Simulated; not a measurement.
**Cu(NH3)F (CuFH₃N): a short trajectory**

What does Cu(NH3)F (CuFH₃N) do in its first 8 fs with a Nosé-Hoover thermostat, with the temperature set to 300 K?

The runs use an electronic-structure code, Gaussian basis; BLYP/6-31G* with D3(BJ) with three-body dispersion.

**1. The geometry**

The geometry comes from an earlier relaxation with PBE-D4 in a triple-zeta def2 set; it is a stationary point.

6 atoms, charge 0, spin multiplicity 1.

Atoms are counted from 1 here; the program's logs count them from 0.

Bond lengths: Cu1–N2 1.905 Å, Cu1–F6 1.766 Å, N2–H3 1.025 Å, N2–H4 1.025 Å, N2–H5 1.025 Å. Angles: N2–Cu1–F6 180.0°, Cu1–N2–H3 111.5°, Cu1–N2–H4 111.5°, Cu1–N2–H5 111.5°, H3–N2–H4 107.3°, H3–N2–H5 107.3°, H4–N2–H5 107.3°.

**2. Dynamics**

The input, in.yaml:

```yaml
crystal:
  periodic: [false, false, false]
  atoms:
    - {symbol: Cu, position_ang: [-0.005996, 0.002960, -1.163931]}
    - {symbol: N, position_ang: [0.003846, -0.001906, 0.741154]}
    - {symbol: H, position_ang: [-0.403991, 0.858421, 1.121726]}
    - {symbol: H, position_ang: [0.956542, -0.078613, 1.112393]}
    - {symbol: H, position_ang: [-0.535230, -0.788370, 1.118246]}
    - {symbol: F, position_ang: [-0.015170, 0.007508, -2.929578]}
basis:
  gaussian: {orbitals: "6-31G*"}
hamiltonian: {xc: {name: BLYP}, dispersion: d3bjatm}
md: {timestep: 0.5 fs, n_steps: 15, ensemble: nvt_nose_hoover, temperature: 300, initial_velocities: maxwell_boltzmann, seed: 701}
scf: {omitted_lower_state_checks: [starts]}
```

On the command line:

```
dft run in.yaml --threads 4 --pin off --events-out ev --progress --plain --max-ram 3916MiB
```

Standard output:

```text
Functional definition: BLYP
  name "BLYP"
  cite "Becke, Phys. Rev. A 38, 3098 (1988) doi:10.1103/PhysRevA.38.3098"
  cite "Lee, Yang & Parr, Phys. Rev. B 37, 785 (1988) doi:10.1103/PhysRevB.37.785"
  parameter beta = 0.0042
  parameter a = 0.04918
  parameter b = 0.132
  parameter c = 0.2533
  parameter d = 0.349
  exchange = b88_x(beta = beta)
  correlation = lyp_c(a = a, b = b, c = c, d = d)
these checks for a lower state are left out or cut short: starts
810 factors; their error is unknown
mean field evaluation 1: about -48881.2224 eV, gradient 7.5e1 eV
mean field evaluation 2: about -48320.5917 eV, gradient 5.4e2 eV
mean field evaluation 4: about -48886.8830 eV, gradient 5.0e1 eV
mean field evaluation 8: about -48891.2099 eV, gradient 1.7e-1 eV
mean field evaluation 16: about -48891.1825 eV, gradient 1.1e-3 eV
mean field -48891.18247221 eV, -1796.7178162200 hartree, gradient 1.1e-5 eV, S^2 0.000000; 0 other end points of the search recorded, 0 dependent functions left out
the calculation of the forces begins
reference -48891.18279720 eV, -1796.7178281631 hartree; 24, 24 occupied and 48, 48 virtual orbitals, 810 factors
md step     0: t =     0.00 fs  T =   300.0 K  F+E_penalty+E_count = -48891.34687266 eV  E_kin = 0.155112 eV  conserved = -48891.19176067 eV  (28 SCF iters)
these checks for a lower state are left out or cut short: starts, cluster_reference, orbital_swaps, neighbouring_geometries, increment
810 factors; their error is unknown
mean field -48891.17605662 eV, -1796.7175804512 hartree, gradient 1.3e-5 eV, S^2 0.000000; 0 other end points of the search recorded, 0 dependent functions left out
the calculation of the forces begins
reference -48891.17638182 eV, -1796.7175924021 hartree; 24, 24 occupied and 48, 48 virtual orbitals, 810 factors
md step     1: t =     0.50 fs  T =   287.7 K  F+E_penalty+E_count = -48891.34039902 eV  E_kin = 0.148766 eV  conserved = -48891.19163323 eV  (31 SCF iters)
these checks for a lower state are left out or cut short: starts, cluster_reference, orbital_swaps, neighbouring_geometries, increment
810 factors; their error is unknown
mean field evaluation 32: about -48891.1587 eV, gradient 6.2e-4 eV
mean field -48891.15865077 eV, -1796.7169407982 hartree, gradient 1.4e-5 eV, S^2 0.000000; 0 other end points of the search recorded, 0 dependent functions left out
the calculation of the forces begins
reference -48891.15897616 eV, -1796.7169527561 hartree; 24, 24 occupied and 48, 48 virtual orbitals, 810 factors
md step     2: t =     1.00 fs  T =   254.6 K  F+E_penalty+E_count = -48891.32293273 eV  E_kin = 0.131626 eV  conserved = -48891.19130748 eV  (32 SCF iters)
these checks for a lower state are left out or cut short: starts, cluster_reference, orbital_swaps, neighbouring_geometries, increment
810 factors; their error is unknown
mean field -48891.13500604 eV, -1796.7160718705 hartree, gradient 1.5e-5 eV, S^2 0.000000; 0 other end points of the search recorded, 0 dependent functions left out
the calculation of the forces begins
reference -48891.13533159 eV, -1796.7160838343 hartree; 24, 24 occupied and 48, 48 virtual orbitals, 810 factors
md step     3: t =     1.50 fs  T =   209.5 K  F+E_penalty+E_count = -48891.29923017 eV  E_kin = 0.108302 eV  conserved = -48891.19092970 eV  (32 SCF iters)
these checks for a lower state are left out or cut short: starts, cluster_reference, orbital_swaps, neighbouring_geometries, increment
810 factors; their error is unknown
mean field -48891.11087444 eV, -1796.7151850506 hartree, gradient 1.6e-5 eV, S^2 0.000000; 0 other end points of the search recorded, 0 dependent functions left out
the calculation of the forces begins
reference -48891.11120013 eV, -1796.7151970195 hartree; 24, 24 occupied and 48, 48 virtual orbitals, 810 factors
md step     4: t =     2.00 fs  T =   163.3 K  F+E_penalty+E_count = -48891.27504754 eV  E_kin = 0.084442 eV  conserved = -48891.19060999 eV  (32 SCF iters)
these checks for a lower state are left out or cut short: starts, cluster_reference, orbital_swaps, neighbouring_geometries, increment
810 factors; their error is unknown
mean field -48891.09124289 eV, -1796.7144636044 hartree, gradient 1.7e-5 eV, S^2 0.000000; 0 other end points of the search recorded, 0 dependent functions left out
the calculation of the forces begins
reference -48891.09156869 eV, -1796.7144755773 hartree; 24, 24 occupied and 48, 48 virtual orbitals, 810 factors
md step     5: t =     2.50 fs  T =   125.7 K  F+E_penalty+E_count = -48891.25537496 eV  E_kin = 0.064976 eV  conserved = -48891.19040628 eV  (32 SCF iters)
these checks for a lower state are left out or cut short: starts, cluster_reference, orbital_swaps, neighbouring_geometries, increment
810 factors; their error is unknown
mean field -48891.07934252 eV, -1796.7140262736 hartree, gradient 1.7e-5 eV, S^2 0.000000; 0 other end points of the search recorded, 0 dependent functions left out
the calculation of the forces begins
reference -48891.07966839 eV, -1796.7140382492 hartree; 24, 24 occupied and 48, 48 virtual orbitals, 810 factors
md step     6: t =     3.00 fs  T =   102.7 K  F+E_penalty+E_count = -48891.24344607 eV  E_kin = 0.053123 eV  conserved = -48891.19033567 eV  (32 SCF iters)
these checks for a lower state are left out or cut short: starts, cluster_reference, orbital_swaps, neighbouring_geometries, increment
810 factors; their error is unknown
mean field evaluation 64: about -48891.1062 eV, gradient 8.3e-4 eV
mean field -48891.07630604 eV, -1796.7139146854 hartree, gradient 1.7e-5 eV, S^2 0.000000; 0 other end points of the search recorded, 0 dependent functions left out
the calculation of the forces begins
reference -48891.07663195 eV, -1796.7139266623 hartree; 24, 24 occupied and 48, 48 virtual orbitals, 810 factors
md step     7: t =     3.50 fs  T =    96.7 K  F+E_penalty+E_count = -48891.24039573 eV  E_kin = 0.050020 eV  conserved = -48891.19039307 eV  (32 SCF iters)
these checks for a lower state are left out or cut short: starts, cluster_reference, orbital_swaps, neighbouring_geometries, increment
810 factors; their error is unknown
mean field -48891.08121542 eV, -1796.7140951015 hartree, gradient 1.7e-5 eV, S^2 0.000000; 0 other end points of the search recorded, 0 dependent functions left out
the calculation of the forces begins
reference -48891.08154133 eV, -1796.7141070785 hartree; 24, 24 occupied and 48, 48 virtual orbitals, 810 factors
md step     8: t =     4.00 fs  T =   105.9 K  F+E_penalty+E_count = -48891.24530773 eV  E_kin = 0.054770 eV  conserved = -48891.19056337 eV  (32 SCF iters)
these checks for a lower state are left out or cut short: starts, cluster_reference, orbital_swaps, neighbouring_geometries, increment
810 factors; their error is unknown
mean field -48891.09136341 eV, -1796.7144680335 hartree, gradient 1.6e-5 eV, S^2 0.000000; 0 other end points of the search recorded, 0 dependent functions left out
the calculation of the forces begins
reference -48891.09168929 eV, -1796.7144800091 hartree; 24, 24 occupied and 48, 48 virtual orbitals, 810 factors
md step     9: t =     4.50 fs  T =   125.1 K  F+E_penalty+E_count = -48891.25547595 eV  E_kin = 0.064692 eV  conserved = -48891.19082000 eV  (32 SCF iters)
these checks for a lower state are left out or cut short: starts, cluster_reference, orbital_swaps, neighbouring_geometries, increment
810 factors; their error is unknown
mean field -48891.10273521 eV, -1796.7148859392 hartree, gradient 1.5e-5 eV, S^2 0.000000; 0 other end points of the search recorded, 0 dependent functions left out
the calculation of the forces begins
reference -48891.10306101 eV, -1796.7148979121 hartree; 24, 24 occupied and 48, 48 virtual orbitals, 810 factors
md step    10: t =     5.00 fs  T =   146.6 K  F+E_penalty+E_count = -48891.26688526 eV  E_kin = 0.075822 eV  conserved = -48891.19111337 eV  (33 SCF iters)
these checks for a lower state are left out or cut short: starts, cluster_reference, orbital_swaps, neighbouring_geometries, increment
810 factors; their error is unknown
mean field evaluation 96: about -48891.1109 eV, gradient 1.5e-5 eV
mean field -48891.11086411 eV, -1796.7151846708 hartree, gradient 1.5e-5 eV, S^2 0.000000; 0 other end points of the search recorded, 0 dependent functions left out
the calculation of the forces begins
reference -48891.11118979 eV, -1796.7151966395 hartree; 24, 24 occupied and 48, 48 virtual orbitals, 810 factors
md step    11: t =     5.50 fs  T =   162.0 K  F+E_penalty+E_count = -48891.27506668 eV  E_kin = 0.083776 eV  conserved = -48891.19135911 eV  (33 SCF iters)
these checks for a lower state are left out or cut short: starts, cluster_reference, orbital_swaps, neighbouring_geometries, increment
810 factors; their error is unknown
mean field -48891.11219739 eV, -1796.7152336680 hartree, gradient 1.4e-5 eV, S^2 0.000000; 0 other end points of the search recorded, 0 dependent functions left out
the calculation of the forces begins
reference -48891.11252292 eV, -1796.7152456310 hartree; 24, 24 occupied and 48, 48 virtual orbitals, 810 factors
md step    12: t =     6.00 fs  T =   164.6 K  F+E_penalty+E_count = -48891.27646322 eV  E_kin = 0.085108 eV  conserved = -48891.19144548 eV  (32 SCF iters)
these checks for a lower state are left out or cut short: starts, cluster_reference, orbital_swaps, neighbouring_geometries, increment
810 factors; their error is unknown
mean field -48891.10579543 eV, -1796.7149984002 hartree, gradient 1.3e-5 eV, S^2 0.000000; 0 other end points of the search recorded, 0 dependent functions left out
the calculation of the forces begins
reference -48891.10612077 eV, -1796.7150103564 hartree; 24, 24 occupied and 48, 48 virtual orbitals, 810 factors
md step    13: t =     6.50 fs  T =   152.7 K  F+E_penalty+E_count = -48891.27012958 eV  E_kin = 0.078960 eV  conserved = -48891.19128216 eV  (32 SCF iters)
these checks for a lower state are left out or cut short: starts, cluster_reference, orbital_swaps, neighbouring_geometries, increment
810 factors; their error is unknown
mean field -48891.09458768 eV, -1796.7145865230 hartree, gradient 1.3e-5 eV, S^2 0.000000; 0 other end points of the search recorded, 0 dependent functions left out
the calculation of the forces begins
reference -48891.09491282 eV, -1796.7145984718 hartree; 24, 24 occupied and 48, 48 virtual orbitals, 810 factors
md step    14: t =     7.00 fs  T =   132.0 K  F+E_penalty+E_count = -48891.25898886 eV  E_kin = 0.068238 eV  conserved = -48891.19088521 eV  (32 SCF iters)
these checks for a lower state are left out or cut short: starts, cluster_reference, orbital_swaps, neighbouring_geometries, increment
810 factors; their error is unknown
mean field -48891.08494772 eV, -1796.7142322611 hartree, gradient 1.3e-5 eV, S^2 0.000000; 0 other end points of the search recorded, 0 dependent functions left out
the calculation of the forces begins
reference -48891.08527269 eV, -1796.7142442033 hartree; 24, 24 occupied and 48, 48 virtual orbitals, 810 factors
these checks for a lower state are left out or cut short: starts
810 factors; their error is unknown
mean field -48891.08494772 eV, -1796.7142322611 hartree, gradient 1.3e-5 eV, S^2 0.000000; 0 other end points of the search recorded, 0 dependent functions left out
the calculation of the forces begins
reference -48891.08527269 eV, -1796.7142442033 hartree; 24, 24 occupied and 48, 48 virtual orbitals, 810 factors
md step    15: t =     7.50 fs  T =   114.4 K  F+E_penalty+E_count = -48891.24940869 eV  E_kin = 0.059130 eV  conserved = -48891.19043410 eV  (12 SCF iters)
Total energy: -48891.24973366 eV, -1796.7202880326 hartree
Atom 0 at    -0.005682    -0.001465    -1.154421 Å, force     0.009957    -0.122107    -1.393151 eV/Å
Atom 1 at     0.005394    -0.000472     0.721326 Å, force     1.135137     0.861766    -1.135382 eV/Å
Atom 2 at    -0.448718     0.855834     1.057756 Å, force     0.301569     0.535641     0.192168 eV/Å
Atom 3 at     0.963244    -0.082249     1.139558 Å, force    -0.460419     0.382417    -0.180787 eV/Å
Atom 4 at    -0.520952    -0.706500     1.177630 Å, force    -0.993289    -1.658408     0.573950 eV/Å
Atom 5 at    -0.016103     0.017238    -2.947968 Å, force     0.007045     0.000691     1.943202 eV/Å
Dipole moment:     0.001924     0.008969     1.530160 e Å
Checks for a lower state left out: starts
```

Run time: 11 s. Hardware: 4 threads of Arm Neoverse V1, shared host.

**3. The trajectory**

Step by step, with energies from the first frame:

```csv
time (fs),T (K),potential (meV),conserved (meV),N2–H5 (Å)
0.0,300,0.0,0.00,1.025
0.5,288,6.5,0.13,1.042
1.0,255,23.9,0.45,1.058
1.5,209,47.6,0.83,1.072
2.0,163,71.8,1.15,1.083
2.5,126,91.5,1.36,1.090
3.0,103,103.4,1.43,1.093
3.5,97,106.5,1.37,1.091
4.0,106,101.6,1.20,1.084
4.5,125,91.4,0.94,1.074
5.0,147,80.0,0.65,1.061
5.5,162,71.8,0.40,1.046
6.0,165,70.4,0.32,1.029
6.5,153,76.7,0.48,1.014
7.0,132,87.9,0.88,1.001
7.5,114,97.5,1.33,0.992
```

Positions (Å) and forces (eV/Å) at 7.5 fs:

```xyz
6

Cu   -0.006   -0.001   -1.154    0.010   -0.122   -1.393
N     0.005    0.000    0.721    1.135    0.862   -1.135
H    -0.449    0.856    1.058    0.302    0.536    0.192
H     0.963   -0.082    1.140   -0.460    0.382   -0.181
H    -0.521   -0.707    1.178   -0.993   -1.658    0.574
F    -0.016    0.017   -2.948    0.007    0.001    1.943
```

**4. Summary of results**

| quantity | value |
| --- | --- |
| length | 15 steps of 0.5 fs |
| temperature, first and last frame | 300, 114 K |
| temperature, second half | mean 138 K, from 106 to 165 K |
| swing of the potential | 106 meV |
| largest change of the conserved energy | 1.43 meV |
| range of N2–H5 | 0.992 to 1.093 Å |

The temperature starts at 300 K and ranges from 97 to 300 K; in so small a system it swings widely. The conserved energy moves by 1.43 meV, 1.3 % of the potential's swing, so the step is short enough for this stretch. N2–H5 swings most, by 0.10 Å; no bond breaks. A run of 8 fs gives no averages.
